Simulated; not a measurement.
# Tl: a listed cell, distorted in several ways, part 2 of 2

Aim: see how energy, forces, stress and gap of Tl answer to random distortions, further strains and shifts, swapped elements, distortions that keep the symmetry. Nothing is relaxed unless a step says so.

DFT PBE, scalar-relativistic, plane waves, PAW.

### 6 Checking the result

The program finished normally. It gives a pressure of -23 GPa, far from the sound run.

In the input, kpoints.mp_grid.grid is [1, 1, 1]. One k-point can't sample the Brillouin zone of so small a cell.

To undo it: set kpoints.mp_grid.grid to [15, 15, 4].

```tsv
run	ending	energy change	pressure (GPa)	gap (eV)	force (eV/Å)	cycles	time
step 4	converged	0	-1.5	0.00	0.00	7	24 s
altered	converged	-3.47 eV/atom	-23.2	0.00	0.00	9	0.75 s
```

Changing the k-point mesh moves the energy by -3.47 eV/atom, and the pressure goes from -1.5 to -23.2 GPa. The energy is not variational in the mesh, so the sign tells nothing.

### 7 Random moves and strain, cell strained

What differs from the listed cell: strain xx, yy, zz, yz, xz, xy = +0.1, -1.2, +1.1, +0.0, -3.0, +0.1 %; atoms moved by 0.25 Å root mean square, at most 0.33 Å.

Contents of input.yaml:

```yaml
crystal:
  lattice:
    - [3.5129181154, 0.0035086376, -0.1052591273]
    - [-1.7534204884, 3.000716753, 0.052994192]
    - [-0.3379681389, 0.0013518726, 11.3890756567]
  atoms:
    - { symbol: Tl, position: [0.0573989661, -0.0143291122, -0.0205767917] }
    - { symbol: Tl, position: [0.2793854776, 0.685925734, 0.2475465143] }
    - { symbol: Tl, position: [-0.0094135244, 0.0001546781, 0.5259932786] }
    - { symbol: Tl, position: [0.6726290807, 0.3282487002, 0.7470369988] }
basis:
  ecutwfc: 420
kpoints:
  mp_grid: { grid: [12, 12, 4] }
hamiltonian:
  xc: pbe
scf:
  occupations: { method: gaussian, width: 0.1 }
output:
  forces: true
  stress: true
  eigenvalues: true
  populations: true
```

The run is started by

```console
dft run input.yaml --threads 1 --pin off --max-ram 1331MiB --backend cpu --events-out ev --progress --plain --runs-dir out
```

The program printed, shortened:

```text
Warning: RAYON_NUM_THREADS=1 ignored (pool sized by the plan → 1); use --threads N
[...]
Pseudopotentials: kind: paw
Pseudopotential: Tl, paw, valence charge 13, recommended cutoff 420 eV (normal), Tl.paw
Functional definition: PBE
[...]
Crystal: 4 atoms, lattice volume = 120.019 Å³
Basis set: ecut = 420 eV, 2333 PW (Γ), exchange–correlation on 48×48×160 points (8 copies of the dense FFT grid, shifted against one another)
Bands: 32, of which v1, the nominal top of the filled ones, is band 26 counted from 1 (25 counted from 0)
Symmetry: 1 space group operations
Space group: P1 (ITA 1), of the structure as read, at distance tolerance 4.9e-5 Å
k-points: 292 of 576 (time reversal used)
[...]
SCF iter   1: F=—  HF=-45776.382066 eV  |F-HF|=—  |Δ(HF+E_count)|=         —  Δρ=9.33e-4  dr2=9.39e-3  ethr=1.77e-3  ⟨swp⟩=6.5  Hψ=40138  notcnv=0  defer=2
[...]
SCF iter   7: F=-45776.378329 eV  HF=-45776.378329 eV  |F-HF|=9.91e-9  |Δ(HF+E_count)|=   1.04e-8  Δρ=2.67e-6  dr2=2.08e-8  ethr=1.92e-10  ⟨swp⟩=6.6  Hψ=33785  notcnv=0
[...]
SCF converged after 7 iterations
Free energy (F): -45776.378329 eV
[...]
E sigma→0 (E₀):  -45776.372426 eV
Entropy (-TS):   -0.011806 eV (-2.952 meV/atom)
Fermi energy:    9.748964 eV
[...]
--- Forces (eV/Å), atoms counted from 1 ---
  atom   1  Tl    -0.02115123     0.03717179     0.28509853
  atom   2  Tl     0.01499395    -0.01502209     0.10841633
  atom   3  Tl    -0.04040644     0.00231081    -0.68397351
  atom   4  Tl     0.04656741    -0.02446098     0.29046249
[...]
--- Stress (GPa, compression-positive) ---
        1.995079      -0.004010       0.045038
       -0.004010       2.049627      -0.028253
        0.045038      -0.028253       2.406178
  P = ⅓ Tr σ = 2.1503 GPa (21.503 kbar)
--- Band table (eV; the first three rows and the last of 292) ---
[...]
--- Löwdin populations: 4 sites ---
  site symbol       q [e]
     0     Tl     12.9803
     1     Tl     12.9781
     2     Tl     12.9820
     3     Tl     12.9874
  spilling = 0.001389 (of n_electrons = 52.000000)
```

Run time: 2 min. Hardware: 1 thread of an Arm CPU, shared host; peak memory 0.91 GiB.

Site by site:

```tsv
atom	Löwdin electrons
Tl1	12.98
Tl2	12.98
Tl3	12.98
Tl4	12.99
```

### 8 A distortion that keeps the symmetry

Against the listed cell: strain xx, yy, zz, yz, xz, xy = +1.4, +1.4, -1.6, +0.0, +0.0, +0.0 %.

Contents of input.yaml:

```yaml
crystal:
  lattice:
    - [3.5580041083, 0.0, 0.0]
    - [-1.7790020542, 3.0813219445, 0.0]
    - [0.0, 0.0, 11.0861435482]
  atoms:
    - { symbol: Tl, position: [0.0, 0.0, 0.0] }
    - { symbol: Tl, position: [0.33333333, 0.66666667, 0.25] }
    - { symbol: Tl, position: [0.0, 0.0, 0.5] }
    - { symbol: Tl, position: [0.66666667, 0.33333333, 0.75] }
basis:
  ecutwfc: 420
kpoints:
  mp_grid: { grid: [15, 15, 4] }
hamiltonian:
  xc: pbe
scf:
  occupations: { method: gaussian, width: 0.1 }
output:
  forces: true
  stress: true
  eigenvalues: true
```

The run is started by

```console
dft run input.yaml --threads 1 --pin off --max-ram 1331MiB --backend cpu --events-out ev --progress --plain --runs-dir out
```

The program printed, shortened:

```text
Warning: RAYON_NUM_THREADS=1 ignored (pool sized by the plan → 1); use --threads N
[...]
Pseudopotentials: kind: paw
Pseudopotential: Tl, paw, valence charge 13, recommended cutoff 420 eV (normal), Tl.paw
Functional definition: PBE
[...]
Crystal: 4 atoms, lattice volume = 121.541 Å³
Basis set: ecut = 420 eV, 2347 PW (Γ), exchange–correlation on 48×48×150 points (8 copies of the dense FFT grid, shifted against one another)
Bands: 32, of which v1, the nominal top of the filled ones, is band 26 counted from 1 (25 counted from 0)
Symmetry: 24 space group operations
Space group: P63/mmc (ITA 194), of the structure as read, at distance tolerance 5.0e-5 Å
k-points: 81 of 900
[...]
SCF iter   1: F=—  HF=-45776.531064 eV  |F-HF|=—  |Δ(HF+E_count)|=         —  Δρ=7.94e-4  dr2=1.32e-3  ethr=1.77e-3  ⟨swp⟩=6.2  Hψ=11027  notcnv=0
[...]
SCF iter   6: F=-45776.527298 eV  HF=-45776.527298 eV  |F-HF|=2.58e-9  |Δ(HF+E_count)|=   1.84e-8  Δρ=4.70e-6  dr2=3.31e-8  ethr=1.92e-10  ⟨swp⟩=6.4  Hψ=9673  notcnv=0
[...]
SCF converged after 6 iterations
Free energy (F): -45776.527298 eV
[...]
E sigma→0 (E₀):  -45776.521331 eV
Entropy (-TS):   -0.011934 eV (-2.983 meV/atom)
Fermi energy:    9.581518 eV
[...]
--- Forces (eV/Å), atoms counted from 1 ---
  atom   1  Tl     0.00000000    -0.00000000     0.00000000
  atom   2  Tl    -0.00000000    -0.00000000    -0.00000000
  atom   3  Tl     0.00000000     0.00000000     0.00000000
  atom   4  Tl     0.00000000     0.00000000     0.00000000
[...]
--- Stress (GPa, compression-positive) ---
        0.607201      -0.000000      -0.000000
       -0.000000       0.607201       0.000000
       -0.000000       0.000000       1.246515
  P = ⅓ Tr σ = 0.8203 GPa (8.203 kbar)
--- Band table (eV; the first three rows and the last of 81) ---
[...]
```

Wall time 15 s (1 thread of an Arm CPU, shared host); peak memory 0.47 GiB.

### 9 A change within the space group


input.yaml, as its differences from that of step 8:

```diff
@@ -2,5 +2,5 @@
   lattice:
-    - [3.5580041083, 0.0, 0.0]
-    - [-1.7790020542, 3.0813219445, 0.0]
-    - [0.0, 0.0, 11.0861435482]
+    - [3.6758592445, 0.0, 0.0]
+    - [-1.8379296223, 3.1833874864, 0.0]
+    - [0.0, 0.0, 11.6335392772]
   atoms:
@@ -22 +22,2 @@
   eigenvalues: true
+  populations: true
```

The run is started by

```console
dft run input.yaml --threads 1 --pin off --max-ram 1331MiB --backend cpu --events-out ev --progress --plain --runs-dir out
```

The program printed, shortened:

```text
Warning: RAYON_NUM_THREADS=1 ignored (pool sized by the plan → 1); use --threads N
[...]
Pseudopotentials: kind: paw
Pseudopotential: Tl, paw, valence charge 13, recommended cutoff 420 eV (normal), Tl.paw
Functional definition: PBE
[...]
Crystal: 4 atoms, lattice volume = 136.132 Å³
Basis set: ecut = 420 eV, 2655 PW (Γ), exchange–correlation on 50×50×160 points (8 copies of the dense FFT grid, shifted against one another)
Bands: 32, of which v1, the nominal top of the filled ones, is band 26 counted from 1 (25 counted from 0)
Symmetry: 24 space group operations
Space group: P63/mmc (ITA 194), of the structure as read, at distance tolerance 5.1e-5 Å
k-points: 81 of 900
[...]
SCF iter   1: F=—  HF=-45776.473618 eV  |F-HF|=—  |Δ(HF+E_count)|=         —  Δρ=6.90e-4  dr2=1.12e-3  ethr=1.77e-3  ⟨swp⟩=6.1  Hψ=10541  notcnv=0
[...]
SCF iter   6: F=-45776.469368 eV  HF=-45776.469368 eV  |F-HF|=2.04e-9  |Δ(HF+E_count)|=   3.44e-9  Δρ=3.24e-6  dr2=1.44e-8  ethr=1.92e-10  ⟨swp⟩=6.3  Hψ=9664  notcnv=0
[...]
SCF converged after 6 iterations
Free energy (F): -45776.469368 eV
[...]
E sigma→0 (E₀):  -45776.462875 eV
Entropy (-TS):   -0.012985 eV (-3.246 meV/atom)
Fermi energy:    8.155429 eV
[...]
--- Forces (eV/Å), atoms counted from 1 ---
  atom   1  Tl    -0.00000000     0.00000000    -0.00000000
  atom   2  Tl     0.00000000    -0.00000000    -0.00000000
  atom   3  Tl    -0.00000000     0.00000000     0.00000000
  atom   4  Tl    -0.00000000     0.00000000     0.00000000
[...]
--- Stress (GPa, compression-positive) ---
       -1.888423       0.000000      -0.000000
        0.000000      -1.888423       0.000000
       -0.000000       0.000000      -1.716816
  P = ⅓ Tr σ = -1.8312 GPa (-18.312 kbar)
--- Band table (eV; the first three rows and the last of 81) ---
[...]
--- Löwdin populations: 4 sites ---
  site symbol       q [e]
     0     Tl     12.9840
     1     Tl     12.9872
     2     Tl     12.9840
     3     Tl     12.9872
  spilling = 0.001104 (of n_electrons = 52.000000)
```

It took 21 s on 1 thread of an Arm CPU, shared host; peak memory 0.49 GiB.

By site:

```tsv
atom	Löwdin electrons
Tl1	12.98
Tl2	12.99
Tl3	12.98
Tl4	12.99
```

### 10 Summary of results

The summary covers parts 1 to 2.

```
step                                                case  energy (meV/atom)  pressure (GPa)  largest force (eV/Å)  gap on the mesh (eV)
   2                a distortion that keeps the symmetry               +0.0             1.7                  0.00                  0.00
   4  substitution of an element, cell strained: Tl → In                n/a            -1.5                  0.00                  0.00
   7              random moves and strain, cell strained             +29.7*             2.2                  0.69                  0.00
   8                a distortion that keeps the symmetry               -7.5             0.8                  0.00                  0.00
   9                     a change within the space group               +7.1            -1.8                  0.00                  0.00
```

Energies are counted from step 2, with the smearing taken to zero; a star marks another k mesh, which can shift energies by itself, so starred rows don't rank against the others. Other atoms or functionals have another zero of energy (n/a). A gap of 0.00 means none on the mesh at this level.

What this shows: Among the distorted cells of the listed formula and level the largest force, 0.69 eV/Å, acts on Tl3 in step 7. The distorted cells of the listed formula and level show no gap on the mesh. Spin-orbit coupling is left out for Tl.
